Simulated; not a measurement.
**Fe7W6: a trial structure relaxed**

Aim: relax Fe7W6 from this start, structure listed in a database for this formula (R-3m, No. 166), and see where it ends.

Method: DFT PBE, scalar-relativistic, plane waves, PAW.

**1. The system as given**

It takes space group R-3m (No. 166, trigonal). Conventional cell: a = 4.772 Å, b = 4.772 Å, c = 25.927 Å, α = 90.00°, β = 90.00°, γ = 120.00°. Fe (site symmetry -3m) has 6 Fe at 2.42 Å as nearest neighbours. Fe (site symmetry m) has 5 Fe at 2.38 to 2.42 Å and 5 W at 2.61 to 2.73 Å as nearest neighbours. W (site symmetry 3m) is surrounded by 6 Fe at 2.71 to 2.73 Å and 9 W at 2.76 to 3.05 Å. W (site symmetry 3m) has 4 W at 2.67 to 2.85 Å and 12 Fe at 2.72 to 2.88 Å as nearest neighbours. W (site symmetry 3m) has 2 W at 2.57 to 2.67 Å and 6 Fe at 2.61 Å as nearest neighbours.

As a file:

```
Fe W
1.0
     2.38581    1.37745    8.64245
    -2.38581    1.37745    8.64245
     0.00000   -2.75489    8.64245
Fe W
7 6
Cartesian
  0.0000 0.0000 0.0000
  0.0000 -1.3731 6.6615
  -1.1892 0.6866 6.6615
  1.1892 0.6866 6.6615
  -1.1892 -0.6866 19.2659
  0.0000 1.3731 19.2659
  1.1892 -0.6866 19.2659
  0.0000 0.0000 4.3065
  0.0000 0.0000 21.6208
  0.0000 0.0000 9.0081
  0.0000 0.0000 16.9192
  0.0000 0.0000 11.6769
  0.0000 0.0000 14.2505
```

**2. Quick check of gap, pressure and forces**

The input, input.yaml:

```yaml
crystal:
  lattice:
    - [2.3858079248, 1.3774468476, 8.6424527467]
    - [-2.3858079248, 1.3774468476, 8.6424527467]
    - [0.0, -2.7548936952, 8.6424527467]
  atoms:
    - { symbol: Fe, position: [0.0, 0.0, 0.0], spin: 4.0 }
    - { symbol: Fe, position: [0.090782, 0.090782, 0.589221], spin: 4.0 }
    - { symbol: Fe, position: [0.090782, 0.589221, 0.090782], spin: 4.0 }
    - { symbol: Fe, position: [0.589221, 0.090782, 0.090782], spin: 4.0 }
    - { symbol: Fe, position: [0.410779, 0.909218, 0.909218], spin: 4.0 }
    - { symbol: Fe, position: [0.909218, 0.909218, 0.410779], spin: 4.0 }
    - { symbol: Fe, position: [0.909218, 0.410779, 0.909218], spin: 4.0 }
    - { symbol: W, position: [0.1661, 0.1661, 0.1661] }
    - { symbol: W, position: [0.8339, 0.8339, 0.8339] }
    - { symbol: W, position: [0.347437, 0.347437, 0.347437] }
    - { symbol: W, position: [0.652563, 0.652563, 0.652563] }
    - { symbol: W, position: [0.45037, 0.45037, 0.45037] }
    - { symbol: W, position: [0.54963, 0.54963, 0.54963] }
basis:
  ecutwfc: 420
kpoints:
  mp_grid: { grid: [6, 6, 6] }
hamiltonian:
  xc: pbe
scf:
  occupations: { method: gaussian, width: 0.1 }
  lower_state_search: "off"
output:
  forces: true
  stress: true
  eigenvalues: true
  populations: true
magnetization:
  spin_polarized: true
```

Started as:

```
> dft run input.yaml --threads 4 --pin off --max-ram 10240MiB --backend cpu --events-out ev --progress --plain --runs-dir out
```

The program printed:

```text
Warning: RAYON_NUM_THREADS=4 ignored (pool sized by the plan → 4); use --threads N
basis.fft_grid_basis auto: the FFT boxes are laid along the combinations [[1, 0, -1], [0, 1, -1], [0, 0, 1]] of the cell's own vectors, 4.772, 4.772 and 9.071 Å long. The dense box has 32×32×64 points. Along the cell's own vectors, as sized, it would have 64×64×64, 4.00 times as many. Of the 12 symmetry operations that the crystal satisfies within crystal.symmetry.tolerance (time reversal apart; of a slab, those that keep its plane) the dense box along the cell's own vectors carries 12, and the one as laid loses 8 of those. basis.fft_grid_basis: typed keeps the cell's own vectors: state it where this run's energies or levels are differenced outside the engine with another run's, or held beside a run that keeps those vectors.
Engine: dft, aarch64-unknown-linux-gnu
Pseudopotentials: kind: paw
Pseudopotential: Fe, paw, valence charge 16, recommended cutoff 420 eV (normal), Fe.paw
Pseudopotential: W, paw, valence charge 14, recommended cutoff 420 eV (normal), W.paw
Functional definition: PBE
  parameter kappa = 0.804
  parameter beta = 0.06672455060314922
  exchange = pbe_x(kappa = kappa, mu = beta*pi^2/3)
  correlation = pbe_c(beta = beta)
Crystal: 13 atoms, lattice volume = 170.411 Å³
Basis set: ecut = 420 eV, 3287 PW (Γ), FFT grids on a1−a3, a2−a3, a3, exchange–correlation on 64×64×128 points (8 copies of the dense FFT grid, shifted against one another)
Bands: 135, of which v1, the nominal top of the filled ones, is band 98 counted from 1 (97 counted from 0)
Symmetry: 12 space group operations
Space group: R-3m (ITA 166), of the structure as read, at distance tolerance 5.5e-5 Å
Magnetic group: BNS 166.97 (UNI 1327), of the structure as read, at distance tolerance 5.5e-5 Å
k-points: 32 of 216
Non-local potential: Fe, projectors of the file, l = 0: 3, l = 1: 2, l = 2: 3, l = 3: 1
Non-local potential: W, projectors of the file, l = 0: 3, l = 1: 2, l = 2: 2, l = 3: 1
PAW form: soft (Blöchl's): semilocal exchange-correlation on the pseudo side does not see the compensation charge
PAW one-centre angular grid: Fe, 590 points (default); XC on 64 Gauss nodes
PAW one-centre angular grid: W, 590 points (default); XC on 64 Gauss nodes
Initial density: superposition of atomic densities (chi_scale 0.1, normalization cell)
Starting moments: Σ|m| = 28 μB on 7 of 13 sites
Initial wavefunctions: pseudopotential atomic-orbital guess
Functional: x = pbe(κ = 0.804, μ = 0.2195149727645171), c = pbe(β = 0.06672455060314922)
SCF iter   1: F=—  HF=-93672.863876 eV  |F-HF|=—  |Δ(HF+E_count)|=         —  Δρ=1.24e-1 (↑9.92e-2 ↓1.24e-1)  dr2=3.16e1  dr2_m=1.72e1  M=15.515 μB ∫|m|=17.171 μB  β_m=0.30  ethr=3.10e-3  ⟨swp⟩=5.1  Hψ=27220  notcnv=0  defer=250
preconditioner: auto → Kerker (q_TF=auto, 2.793 Å⁻¹)  [metal: Δε(μ)=0.006 eV  Ē_g=7.488 eV  σ=0.100 eV  W_gap=0.03  n_scr=60 (ndim 8)  ℏωp=27.3 eV  f_vac=0.000  D(μ)=12.53/eV (n_scr^D=142)]
spin=Collinear: Kerker preconditioning applied to the charge; magnetization (m = ρ↑ − ρ↓) channel mixes plain (no charge-response kernel on spin).
SCF iter   2: F=—  HF=-93670.113829 eV  |F-HF|=—  |Δ(HF+E_count)|=    2.75e0  Δρ=1.19e-1 (↑1.19e-1 ↓8.16e-2)  dr2=7.51e0  dr2_m=1.46e1  M=16.227 μB ∫|m|=18.502 μB  β_m=0.30  ethr=3.10e-3  ⟨swp⟩=2.1  Hψ=10914  notcnv=0  defer=1338
SCF iter   3: F=—  HF=-93668.789665 eV  |F-HF|=—  |Δ(HF+E_count)|=    1.32e0  Δρ=9.54e-2 (↑9.50e-2 ↓9.54e-2)  dr2=3.55e0  dr2_m=1.38e1  M=16.347 μB ∫|m|=18.779 μB  β_m=0.30  ethr=3.10e-3  ⟨swp⟩=2.2  Hψ=10531  notcnv=0  defer=1338
SCF iter   4: F=—  HF=-93669.536564 eV  |F-HF|=—  |Δ(HF+E_count)|=   7.47e-1  Δρ=7.23e-2 (↑7.23e-2 ↓7.16e-2)  dr2=2.91e-1  dr2_m=8.01e0  M=15.667 μB ∫|m|=18.339 μB  β_m=0.30  ethr=1.81e-3  ⟨swp⟩=2.3  Hψ=11483  notcnv=0  defer=1332
SCF iter   5: F=—  HF=-93670.376246 eV  |F-HF|=—  |Δ(HF+E_count)|=   8.40e-1  Δρ=6.15e-2 (↑5.98e-2 ↓6.15e-2)  dr2=1.03e-1  dr2_m=5.72e0  M=14.776 μB ∫|m|=17.551 μB  β_m=0.30  ethr=1.49e-4  ⟨swp⟩=2.0  Hψ=10730  notcnv=0  defer=1329
Mixer restart at iter 5: flushing history
spin-set hold released at iteration 5 (the charge has settled, or the pull on large starting moments outlasts its swing): the magnetisation degrees of freedom join the quasi-Newton model from the next iteration; the mixer history was flushed
SCF iter   6: F=—  HF=-93670.965820 eV  |F-HF|=—  |Δ(HF+E_count)|=   5.90e-1  Δρ=5.23e-2 (↑5.23e-2 ↓5.19e-2)  dr2=1.17e-1  dr2_m=4.22e0  M=13.970 μB ∫|m|=16.832 μB  β_m=0.41  ethr=5.28e-5  ⟨swp⟩=2.0  Hψ=10835  notcnv=0  defer=1327
SCF iter   7: F=—  HF=-93673.085734 eV  |F-HF|=—  |Δ(HF+E_count)|=    2.12e0  Δρ=6.36e-2 (↑5.81e-2 ↓6.36e-2)  dr2=2.06e1  dr2_m=1.77e0  M=10.599 μB ∫|m|=13.509 μB  β_m=0.18  ethr=5.28e-5  ⟨swp⟩=3.5  Hψ=17917  notcnv=0  defer=1327  recentre
SCF iter   8: F=—  HF=-93672.117354 eV  |F-HF|=—  |Δ(HF+E_count)|=   9.68e-1  Δρ=3.34e-2 (↑3.34e-2 ↓3.18e-2)  dr2=2.40e-1  dr2_m=1.62e0  M=11.375 μB ∫|m|=14.359 μB  β_m=0.37  ethr=5.28e-5  ⟨swp⟩=2.7  Hψ=17684  notcnv=0  defer=1354
SCF iter   9: F=—  HF=-93672.686510 eV  |F-HF|=—  |Δ(HF+E_count)|=   5.69e-1  Δρ=7.06e-3 (↑7.06e-3 ↓5.79e-3)  dr2=8.51e-2  dr2_m=4.51e-2  M=7.502 μB ∫|m|=9.762 μB  β_m=0.46  ethr=5.28e-5  ⟨swp⟩=2.8  Hψ=14869  notcnv=0  defer=1354
[... 3 lines left out ...]
SCF iter  13: F=—  HF=-93672.753172 eV  |F-HF|=—  |Δ(HF+E_count)|=   1.92e-3  Δρ=5.32e-4 (↑5.16e-4 ↓5.32e-4)  dr2=1.57e-3  dr2_m=1.62e-4  M=8.107 μB ∫|m|=9.911 μB  β_m=0.63  ethr=4.01e-6  ⟨swp⟩=2.0  Hψ=9923  notcnv=0  defer=1353
SCF iter  14: F=—  HF=-93672.753260 eV  |F-HF|=—  |Δ(HF+E_count)|=   8.77e-5  Δρ=1.49e-4 (↑9.83e-5 ↓1.49e-4)  dr2=3.18e-5  dr2_m=1.70e-5  M=8.081 μB ∫|m|=9.860 μB  β_m=0.76  ethr=8.03e-7  ⟨swp⟩=1.8  Hψ=8549  notcnv=0  defer=1353
SCF iter  15: F=—  HF=-93672.753684 eV  |F-HF|=—  |Δ(HF+E_count)|=   4.24e-4  Δρ=1.12e-4 (↑7.14e-5 ↓1.12e-4)  dr2=5.83e-5  dr2_m=3.31e-6  M=8.071 μB ∫|m|=9.846 μB  β_m=0.76  ethr=1.62e-8  ⟨swp⟩=2.0  Hψ=10642  notcnv=0  defer=1361
SCF iter  16: F=—  HF=-93672.753685 eV  |F-HF|=—  |Δ(HF+E_count)|=   8.39e-7  Δρ=1.64e-5 (↑1.64e-5 ↓1.49e-5)  dr2=2.27e-6  dr2_m=1.58e-7  M=8.068 μB ∫|m|=9.842 μB  β_m=0.84  ethr=1.62e-8  ⟨swp⟩=2.0  Hψ=9679  notcnv=0  defer=1361
SCF iter  17: F=—  HF=-93672.753685 eV  |F-HF|=—  |Δ(HF+E_count)|=   3.84e-7  Δρ=1.99e-5 (↑1.99e-5 ↓1.73e-5)  dr2=2.93e-6  dr2_m=2.98e-8  M=8.068 μB ∫|m|=9.842 μB  β_m=0.84  ethr=1.16e-9  ⟨swp⟩=2.1  Hψ=9213  notcnv=0  defer=1361
SCF iter  18: F=—  HF=-93672.753685 eV  |F-HF|=—  |Δ(HF+E_count)|=   1.29e-7  Δρ=5.18e-6 (↑5.18e-6 ↓3.90e-6)  dr2=1.24e-7  dr2_m=8.05e-9  M=8.067 μB ∫|m|=9.841 μB  β_m=0.89  ethr=1.16e-9  ⟨swp⟩=2.0  Hψ=8725  notcnv=0  defer=1361
SCF iter  19: F=—  HF=-93672.753685 eV  |F-HF|=—  |Δ(HF+E_count)|=   9.02e-9  Δρ=7.12e-6 (↑3.26e-6 ↓7.12e-6)  dr2=2.16e-7  dr2_m=7.64e-9  M=8.067 μB ∫|m|=9.841 μB  β_m=0.89  ethr=5.10e-11  ⟨swp⟩=9.8  Hψ=34695  notcnv=0
iter 20 met the thresholds in force, and the SCF goes on: an eigenvalue changes by 0.63 meV, over its tolerance of 0.50 meV (output.eigenvalues, Limitations)
SCF iter  20: F=-93672.753685 eV  HF=-93672.753685 eV  |F-HF|=6.56e-8  |Δ(HF+E_count)|=   3.84e-9  Δρ=3.39e-6 (↑3.13e-6 ↓3.39e-6)  dr2=6.54e-8  dr2_m=2.99e-9  M=8.067 μB ∫|m|=9.841 μB  β_m=0.82  ethr=5.10e-11  ⟨swp⟩=2.0  Hψ=22528  notcnv=0
SCF iter  21: F=-93672.753685 eV  HF=-93672.753685 eV  |F-HF|=3.59e-9  |Δ(HF+E_count)|=   3.14e-9  Δρ=1.04e-6 (↑5.31e-7 ↓1.04e-6)  dr2=4.13e-9  dr2_m=2.17e-10  M=8.067 μB ∫|m|=9.841 μB  ethr=3.34e-11  ⟨swp⟩=2.0  Hψ=20705  notcnv=0
SCF 1 converged in 21 iterations: F = -93672.753685 eV  dr2 = 4.13e-9
SCF converged after 21 iterations
an eigenvalue changed by more than its tolerance at an iteration that met the thresholds in force, so the SCF went on 1 time: the last check found none over its tolerance
Magnetization: 8.0668 μB (102.0334 up, 93.9666 down)
Absolute magnetization: 9.8510 μB (∫|ρ↑−ρ↓|, with the PAW one-centre terms)
Spin contamination: 0.4792 ħ² per cell (⟨S²⟩ above its minimum at these occupations)
Per-site moments (μB) at R_I (Å): [(1.657797238090502, 0.9962969319597798), (1.1756990731018382, 0.9810732658828261), (1.1756990731018384, 0.9810732658828261), (1.1756990731018375, 0.9810732658828261), (1.175699073101838, 0.9810732658828261), (1.1756990731018375, 0.9810732658828261), (1.1756990731018386, 0.9810732658828261), (-0.09064827204709301, 1.1158432793229625), (-0.09064827204709311, 1.1158432793229631), (0.005506486610668411, 1.1008720658628879), (0.005506486610667887, 1.1008720658628888), (-0.13558069119002977, 1.0615892013013346), (-0.1355806911900295, 1.0615892013013346)]
Free energy (F): -93672.753685 eV
Harris-Foulkes:  -93672.753685 eV  (|F-HF|=3.59e-9)
Internal energy: -93672.680447 eV  (E = F + TS)
E sigma→0 (E₀):  -93672.717066 eV
Entropy (-TS):   -0.073238 eV (-5.634 meV/atom)
Fermi energy:    21.253914 eV
--- Per-component energies (eV) ---
  E_band       = -1795.400609
  E_kinetic    = 5167.995641
  E_local      = -19723.324970  (includes V_loc(G=0)·N_el)
  E_nonlocal   = 1498.283917
  E_hartree    = 8289.907797
  E_xc         = -2434.496968
  E_vxc        = -2505.903505  (∫ρ·V_xc dr)
  E_paw        = -60919.295056  (= ΣΔE_a)
  E_vpaw       = -2812.279134  (= ΣTr[D̂ρ^β])
  E_aug_tail   = 0.006131  (compensation charges beyond the density's cutoff)
  E_ewald      = -25551.756938
  E_smearing   = -0.073238  (= −TS)
  E_closure    = 0.000000  (closes the sum)
  Σ components = -93672.753685   (vs F -93672.753685, Δ=0.00e0)
--- Forces (eV/Å), atoms counted from 1 ---
  atom   1  Fe     0.00000000     0.00000000     0.00000000
  atom   2  Fe     0.00000000    -0.00312323    -0.01840669
  atom   3  Fe    -0.00270480     0.00156162    -0.01840669
  atom   4  Fe     0.00270480     0.00156162    -0.01840669
  atom   5  Fe    -0.00270480    -0.00156162     0.01840669
  atom   6  Fe     0.00000000     0.00312323     0.01840669
  atom   7  Fe     0.00270480    -0.00156162     0.01840669
  atom   8  W     -0.00000000     0.00000000     0.00374839
  atom   9  W      0.00000000    -0.00000000    -0.00374839
  atom  10  W      0.00000000    -0.00000000     0.00396014
  atom  11  W      0.00000000     0.00000000    -0.00396014
  atom  12  W      0.00000000    -0.00000000     0.02124093
  atom  13  W      0.00000000     0.00000000    -0.02124093
  max |Σ_I F_I| component: 6.22e-18 eV/Å
--- Stress (GPa, compression-positive) ---
       -1.321886       0.000000       0.000000
        0.000000      -1.321886       0.000000
        0.000000       0.000000      -1.198589
  P = ⅓ Tr σ = -1.2808 GPa (-12.808 kbar)
--- Band table (eV; the first three rows and the last of 64) ---
  k-point 0 ↑: bands = ["-66.7446", "-66.5429", "-66.5396", "-66.4692", "-66.4692", "-66.4692", "-66.4692", "-52.6626", "-52.6411", "-52.6091", "-52.5559", "-52.4944", "-52.4350", "-32.9360", "-32.8437", "-32.8262", "-32.8262", "-32.7667", "-32.6345", "-32.6312", "-32.6312", "-32.6283", "-32.6283", "-32.5734", "-32.5734", "-32.5495", "-32.5495", "-32.5408", "-32.3706", "-32.3706", "-32.3313", "-32.3313", "-32.3296", "-32.3296", "-17.3073", "-17.0935", "-17.0935", "-17.0320", "-17.0320", "-17.0257", "-16.9061", "-16.8613", "-16.8613", "-16.7651", "-16.7015", "-16.6684", "-16.6684", "-16.6555", "-16.6555", "-16.4445", "-16.4445", "-16.2554", "12.1001", "14.3318", "14.6471", "15.9512", "16.3073", "16.3073", "16.3979", "16.7133", "16.7133", "16.7319", "16.8609", "17.1890", "17.1933", "17.1933", "17.6903", "17.6903", "18.0962", "18.0962", "18.1393", "18.3336", "18.3336", "18.4305", "18.4875", "18.4875", "18.5933", "18.5933", "19.0234", "19.0234", "19.2626", "19.2626", "19.5019", "19.7287", "19.7287", "19.7932", "20.0470", "20.0470", "20.0685", "20.0685", "20.0789", "20.0789", "20.0999", "20.1504", "20.1872", "20.4163", "20.4909", "20.4909", "20.5628", "20.5628", "20.9139", "20.9139", "21.6638", "21.6638", "21.8224", "21.9481", "22.0219", "22.0219", "22.2786", "22.2786", "22.2998", "22.2998", "22.5066", "22.5066", "23.9740", "24.2788", "24.2788", "24.4467", "24.4467", "24.4966", "24.4966", "26.3287", "27.8767", "27.8767", "28.1144", "28.2849", "28.2849", "28.4644", "29.1279", "29.4623", "29.4719", "30.4241", "30.8730", "30.8730", "30.8769"]
[... 3 lines left out ...]
--- Löwdin populations: 13 sites ---
  site symbol       q [e]    m [muB]
     0     Fe     15.7198     1.6815
     1     Fe     15.7779     1.1968
     2     Fe     15.7779     1.1968
     3     Fe     15.7779     1.1968
     4     Fe     15.7779     1.1968
     5     Fe     15.7779     1.1968
     6     Fe     15.7779     1.1968
     7      W     13.8776    -0.1284
     8      W     13.8776    -0.1284
     9      W     13.9330     0.0073
    10      W     13.9330     0.0073
    11      W     13.8890    -0.1941
    12      W     13.8890    -0.1941
  spilling = 0.011293 (of n_electrons = 196.000000)
```

Run time: 56 s. Hardware: 4 threads of Arm Neoverse V1, shared host; peak memory 1.5 GiB.

By site:

| atom | moment in the atom's sphere (μB) | Löwdin electrons |
| --- | --- | --- |
| Fe1 | 1.66 | 15.72 |
| Fe2 | 1.18 | 15.78 |
| Fe3 | 1.18 | 15.78 |
| Fe4 | 1.18 | 15.78 |
| Fe5 | 1.18 | 15.78 |
| Fe6 | 1.18 | 15.78 |
| Fe7 | 1.18 | 15.78 |
| W8 | -0.09 | 13.88 |
| W9 | -0.09 | 13.88 |
| W10 | 0.01 | 13.93 |
| W11 | 0.01 | 13.93 |
| W12 | -0.14 | 13.89 |
| W13 | -0.14 | 13.89 |

The Löwdin counts miss 2.21 of the 196 electrons, which the atomic orbitals do not span, so they are no charges.

The probe gives pressure -1.3 GPa, largest force 0.02 eV/Å, gap on this mesh none (metal). By this gap the next run takes a mesh of 12×12×12.

(Continued in part 2 of 2.)
